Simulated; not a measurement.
# CH4ClF2MoNO: a spread of methods and bases, part 2 of 2

Gaussian basis; the settings change from run to run.

**6. wPBEh/def2-SVP**

Options: charge +1, multiplicity 2.

Input file in.yaml:

```yaml
crystal:
  periodic: [false, false, false]
  atoms:
    - {symbol: C, position_ang: [0.992741, -1.522595, -0.565639]}
    - {symbol: N, position_ang: [0.118824, -0.456466, -0.292737]}
    - {symbol: Mo, position_ang: [-0.511078, 1.089850, 0.114926]}
    - {symbol: O, position_ang: [-1.885102, 0.597626, 1.238958]}
    - {symbol: F, position_ang: [-0.977544, 1.547467, -1.605293]}
    - {symbol: F, position_ang: [-0.819969, 2.925786, 0.507417]}
    - {symbol: Cl, position_ang: [1.491520, 1.512461, 1.144536]}
    - {symbol: H, position_ang: [1.129167, -1.641741, -1.645406]}
    - {symbol: H, position_ang: [1.965602, -1.309413, -0.104024]}
    - {symbol: H, position_ang: [0.602351, -2.458193, -0.152056]}
    - {symbol: H, position_ang: [-2.041112, -0.341683, 1.380119]}
basis:
  gaussian: {orbitals: def2-SVP}
total_charge: 1
magnetization: {spin_polarized: true, initial_magnetization: 1}
hamiltonian: {xc: {name: wPBEh}}
```

Command:

```sh
$ dft run in.yaml --threads 4 --pin off --events-out ev --progress --plain --max-ram 11315MiB
```

What it wrote (excerpt; [...] marks lines left out):

```text
Functional definition: wPBEh
  name "wPBEh"
  cite "Heyd, Scuseria & Ernzerhof, J. Chem. Phys. 118, 8207 (2003) doi:10.1063/1.1564060"
  cite "Krukau, Vydrov, Izmaylov & Scuseria, J. Chem. Phys. 125, 224106 (2006) doi:10.1063/1.2404663"
  cite "Heyd & Scuseria, J. Chem. Phys. 120, 7274 (2004) doi:10.1063/1.1668634"
  cite "Ernzerhof & Perdew, J. Chem. Phys. 109, 3313 (1998) doi:10.1063/1.476928"
  cite "Perdew, Burke & Ernzerhof, Phys. Rev. Lett. 77, 3865 (1996) doi:10.1103/PhysRevLett.77.3865"
  parent pbe
[...]
1365 factors; integrals over basis functions are off by at most 1.5e-3 eV
108 factors; integrals over basis functions are off by at most 4.9e-7 eV
[...]
mean field -24420.51658706 eV, -897.4374317539 hartree, gradient 1.7e-5 eV, S^2 0.770596; 6 other end points of the search recorded, 0 dependent functions left out
reference -24420.51666019 eV, -897.4374344412 hartree; 37, 36 occupied and 102, 103 virtual orbitals, 1365 factors
Total energy: -24420.51666019 eV, -897.4374344412 hartree
```

Run time: 4.7 s. Hardware: 4 threads of AMD EPYC 9R45, shared host.

⟨S²⟩ 0.771.

**7. HF/def2-mTZVP**

in.yaml, as its differences from that of step 6:

```diff
@@ -15,5 +15,4 @@
 basis:
-  gaussian: {orbitals: def2-SVP}
-total_charge: 1
-magnetization: {spin_polarized: true, initial_magnetization: 1}
-hamiltonian: {xc: {name: wPBEh}}
+  gaussian: {orbitals: def2-mTZVP}
+hamiltonian: {xc: {name: HF}}
+output: {forces: true}
```

The command is unchanged.

What it wrote (excerpt; [...] marks lines left out):

```text
Functional definition: HF
  name "HF"
  cite "Fock, Z. Phys. 61, 126 (1930) doi:10.1007/BF01340294"
  parent pbe
[...]
1543 factors; integrals over basis functions are off by at most 1.1e-3 eV
[...]
mean field -24370.40536306 eV, -895.5958782384 hartree, gradient 7.7e-5 eV, S^2 0.000000; 0 other end points of the search recorded, 0 dependent functions left out
[...]
reference -24370.40536306 eV, -895.5958782384 hartree; 37, 37 occupied and 130, 130 virtual orbitals, 1543 factors
Total energy: -24370.40536306 eV, -895.5958782384 hartree
Atom 0 at     0.992741    -1.522595    -0.565639 Å, force     0.687988    -0.745315    -0.215693 eV/Å
Atom 1 at     0.118824    -0.456466    -0.292737 Å, force    -0.960420     1.724440     0.393110 eV/Å
Atom 2 at    -0.511078     1.089850     0.114926 Å, force    -0.079218    -2.070375    -0.531330 eV/Å
Atom 3 at    -1.885102     0.597626     1.238958 Å, force     0.042101    -0.841867     0.031627 eV/Å
Atom 4 at    -0.977544     1.547467    -1.605293 Å, force     0.008661     0.078288    -0.096083 eV/Å
Atom 5 at    -0.819969     2.925786     0.507417 Å, force    -0.051741     0.318571     0.027790 eV/Å
Atom 6 at     1.491520     1.512461     1.144536 Å, force     0.634195     0.234788     0.367907 eV/Å
Atom 7 at     1.129167    -1.641741    -1.645406 Å, force    -0.071824     0.088662     0.412601 eV/Å
Atom 8 at     1.965602    -1.309413    -0.104024 Å, force    -0.402875    -0.070071    -0.177424 eV/Å
Atom 9 at     0.602351    -2.458193    -0.152056 Å, force     0.108509     0.391248    -0.126406 eV/Å
Atom 10 at    -2.041112    -0.341683     1.380119 Å, force     0.084626     0.891629    -0.086100 eV/Å
Dipole moment:     0.203718    -1.597792    -0.079023 e Å
```

Wall time 1.2 s (4 threads of AMD EPYC 9R45, shared host).

Largest force 2.139 eV/Å, dipole 7.75 D.

**8. RPBE/STO-3G**

Options: charge +1, multiplicity 2, high accuracy.

in.yaml, as its differences from that of step 7:

```diff
@@ -15,4 +15,7 @@
 basis:
-  gaussian: {orbitals: def2-mTZVP}
-hamiltonian: {xc: {name: HF}}
+  gaussian: {orbitals: STO-3G}
+total_charge: 1
+magnetization: {spin_polarized: true, initial_magnetization: 1}
+hamiltonian: {xc: {name: RPBE}}
+accuracy: high
 output: {forces: true}
```

Same command.

What it wrote (excerpt; [...] marks lines left out):

```text
Functional definition: RPBE
  name "RPBE"
  cite "Hammer, Hansen & Nørskov, Phys. Rev. B 59, 7413 (1999) doi:10.1103/PhysRevB.59.7413"
  cite "Perdew, Burke & Ernzerhof, Phys. Rev. Lett. 77, 3865 (1996) doi:10.1103/PhysRevLett.77.3865"
[...]
1472 factors; integrals over basis functions are off by at most 4.1e-9 eV
[...]
mean field -129467.05565650 eV, -4757.8265394543 hartree, gradient 2.8e-8 eV, S^2 0.759619; 8 other end points of the search recorded, 0 dependent functions left out
[...]
reference -129467.05565928 eV, -4757.8265395565 hartree; 51, 50 occupied and 14, 15 virtual orbitals, 1472 factors
Total energy: -129467.05565928 eV, -4757.8265395565 hartree
Atom 0 at     0.992741    -1.522595    -0.565639 Å, force     0.891127    -1.931264    -0.291258 eV/Å
Atom 1 at     0.118824    -0.456466    -0.292737 Å, force     0.393670    -0.814684    -0.302748 eV/Å
Atom 2 at    -0.511078     1.089850     0.114926 Å, force    -3.721912     6.463099     0.093770 eV/Å
Atom 3 at    -1.885102     0.597626     1.238958 Å, force     1.164761     4.226276    -1.266755 eV/Å
Atom 4 at    -0.977544     1.547467    -1.605293 Å, force     0.393056    -0.906425     1.832208 eV/Å
Atom 5 at    -0.819969     2.925786     0.507417 Å, force     0.126031    -1.647330    -0.346468 eV/Å
Atom 6 at     1.491520     1.512461     1.144536 Å, force     0.421055    -0.577238     0.037996 eV/Å
Atom 7 at     1.129167    -1.641741    -1.645406 Å, force     0.273246    -0.083267    -1.066383 eV/Å
Atom 8 at     1.965602    -1.309413    -0.104024 Å, force     0.988721     0.126381     0.300935 eV/Å
Atom 9 at     0.602351    -2.458193    -0.152056 Å, force    -0.241519    -0.890554     0.360218 eV/Å
Atom 10 at    -2.041112    -0.341683     1.380119 Å, force    -0.688237    -3.964993     0.648485 eV/Å
Dipole moment:    -0.282968    -0.948877    -0.266733 e Å
```

Wall time 4.1 s (4 threads of AMD EPYC 9R45, shared host).

Largest force 7.459 eV/Å, ⟨S²⟩ 0.760.

**9. SVWN5/def2-TZVPP**

in.yaml, as its differences from that of step 8:

```diff
@@ -15,7 +15,3 @@
 basis:
-  gaussian: {orbitals: STO-3G}
-total_charge: 1
-magnetization: {spin_polarized: true, initial_magnetization: 1}
-hamiltonian: {xc: {name: RPBE}}
-accuracy: high
-output: {forces: true}
+  gaussian: {orbitals: def2-TZVPP}
+hamiltonian: {xc: {name: SVWN5}}
```

Same command.

What it wrote:

```text
Functional definition: SVWN5
  name "SVWN5"
  cite "Dirac, Proc. Camb. Phil. Soc. 26, 376 (1930) doi:10.1017/S0305004100016108"
  cite "Slater, Phys. Rev. 81, 385 (1951) doi:10.1103/PhysRev.81.385"
  cite "Vosko, Wilk & Nusair, Can. J. Phys. 58, 1200 (1980) doi:10.1139/p80-159"
  exchange = slater_x
  correlation = vwn5_c
1627 factors; their error is unknown
mean field evaluation 1: about -24321.9735 eV, gradient 1.2e2 eV
mean field evaluation 2: about -23972.0346 eV, gradient 3.9e2 eV
mean field evaluation 4: about -24334.8807 eV, gradient 8.9e1 eV
mean field evaluation 8: about -24348.5816 eV, gradient 3.5e0 eV
mean field evaluation 16: about -24348.5787 eV, gradient 3.6e-2 eV
mean field -24348.57866843 eV, -894.7937620054 hartree, gradient 3.7e-5 eV, S^2 0.000000; 0 other end points of the search recorded, 0 dependent functions left out
reference -24348.57873683 eV, -894.7937645192 hartree; 37, 37 occupied and 272, 272 virtual orbitals, 1627 factors
Total energy: -24348.57873683 eV, -894.7937645192 hartree
```

It took 0.95 s on 4 threads of AMD EPYC 9R45, shared host.

**10. revPBE0/def2-mTZVP**

This run has a grid of angular degree 47, D3(BJ) with three-body dispersion.

in.yaml, as its differences from that of step 9:

```diff
@@ -15,3 +15,4 @@
 basis:
-  gaussian: {orbitals: def2-TZVPP}
-hamiltonian: {xc: {name: SVWN5}}
+  gaussian: {orbitals: def2-mTZVP, final_grid: {core_spheres: 20, valence_spheres: 16, degree: 47}}
+hamiltonian: {xc: {name: revPBE0}, dispersion: d3bjatm}
+output: {forces: true}
```

The command is unchanged.

What it wrote (excerpt; [...] marks lines left out):

```text
Functional definition: revPBE0
  name "revPBE0"
  cite "Zhang & Yang, Phys. Rev. Lett. 80, 890 (1998) doi:10.1103/PhysRevLett.80.890"
  cite "Adamo & Barone, J. Chem. Phys. 110, 6158 (1999) doi:10.1063/1.478522"
  cite "Perdew, Burke & Ernzerhof, Phys. Rev. Lett. 77, 3865 (1996) doi:10.1103/PhysRevLett.77.3865"
[...]
1543 factors; integrals over basis functions are off by at most 1.1e-3 eV
[...]
mean field -24452.87163066 eV, -898.6264576750 hartree, gradient 6.5e-5 eV, S^2 0.000000; 0 other end points of the search recorded, 0 dependent functions left out
[...]
reference -24452.87169411 eV, -898.6264600069 hartree; 37, 37 occupied and 130, 130 virtual orbitals, 1543 factors
Total energy: -24453.52184879 eV, -898.6503527505 hartree
Atom 0 at     0.992741    -1.522595    -0.565639 Å, force     0.152307    -0.124002    -0.028224 eV/Å
Atom 1 at     0.118824    -0.456466    -0.292737 Å, force     0.071830    -0.532463    -0.157633 eV/Å
Atom 2 at    -0.511078     1.089850     0.114926 Å, force     0.028794    -0.143265     0.122270 eV/Å
Atom 3 at    -1.885102     0.597626     1.238958 Å, force    -0.442674     0.017983     0.377879 eV/Å
Atom 4 at    -0.977544     1.547467    -1.605293 Å, force    -0.176268     0.154348    -0.690737 eV/Å
Atom 5 at    -0.819969     2.925786     0.507417 Å, force    -0.105639     0.688844     0.150556 eV/Å
Atom 6 at     1.491520     1.512461     1.144536 Å, force     0.451127     0.099786     0.247266 eV/Å
Atom 7 at     1.129167    -1.641741    -1.645406 Å, force     0.002727     0.000498    -0.001433 eV/Å
Atom 8 at     1.965602    -1.309413    -0.104024 Å, force    -0.004307    -0.004491    -0.005122 eV/Å
Atom 9 at     0.602351    -2.458193    -0.152056 Å, force    -0.001055    -0.000114     0.001470 eV/Å
Atom 10 at    -2.041112    -0.341683     1.380119 Å, force     0.023158    -0.157125    -0.016291 eV/Å
Dipole moment:     0.121485    -1.403288    -0.058894 e Å
```

Wall time 2.5 s (4 threads of AMD EPYC 9R45, shared host).

Largest force 0.729 eV/Å, dipole 6.77 D.

**11. The runs in one table**

| level | charge | multiplicity | geometry | functions | energy (eV) | time |
| --- | --- | --- | --- | --- | --- | --- |
| LC-wPBE/STO-3G | 0 | 1 | relaxed | 65 | -129454.747 | 3.2 s |
| SVWN5/x2c-TZVPPall | 0 | 1 | shaken | 332 | -132578.372 | 1.6 s |
| BHLYP/x2c-TZVPPall | 0 | 1 | relaxed | 332 | -132810.689 | 3.7 s |
| rPW86-PBE/def2-TZVPD | 0 | 1 | shaken | 316 | -24493.837 | 4.6 s |
| wPBEh/def2-SVP | 1 | 2 | relaxed | 139 | -24420.517 | 4.7 s |
| HF/def2-mTZVP | 0 | 1 | relaxed | 167 | -24370.405 | 1.2 s |
| RPBE/STO-3G | 1 | 2 | relaxed | 65 | -129467.056 | 4.1 s |
| SVWN5/def2-TZVPP | 0 | 1 | relaxed | 309 | -24348.579 | 0.95 s |
| revPBE0/def2-mTZVP | 0 | 1 | relaxed | 167 | -24453.522 | 2.5 s |

**12. What came out**

What follows sums up all 2 parts.

| quantity | value |
| --- | --- |
| runs | 9 |
| quickest | SVWN5/def2-TZVPP, 0.95 s |
| slowest | wPBEh/def2-SVP, 4.7 s |
| spread of total energies, same state and geometry | 108462.1 eV |
| dipole, same state and geometry | 4.77 to 7.75 D |

In words: Run time spans a factor of 5, from SVWN5/def2-TZVPP to wPBEh/def2-SVP. The jobs differ in tasks and options as well as level. Total energies at one charge and spin differ by 108462 eV between levels, so only differences within one level mean anything. Some of these runs are scalar-relativistic and others not, which shifts the totals of all-electron atoms past neon by eV; core potentials, where a basis has them, take the core out of the total altogether. At the PBE0-D4/def2-TZVP geometry and in the same state, runs without warnings or point charges leave forces up to 4.51 eV/Å (LC-wPBE/STO-3G). At that geometry and state the dipole changes by 62 % between the lowest and highest value.
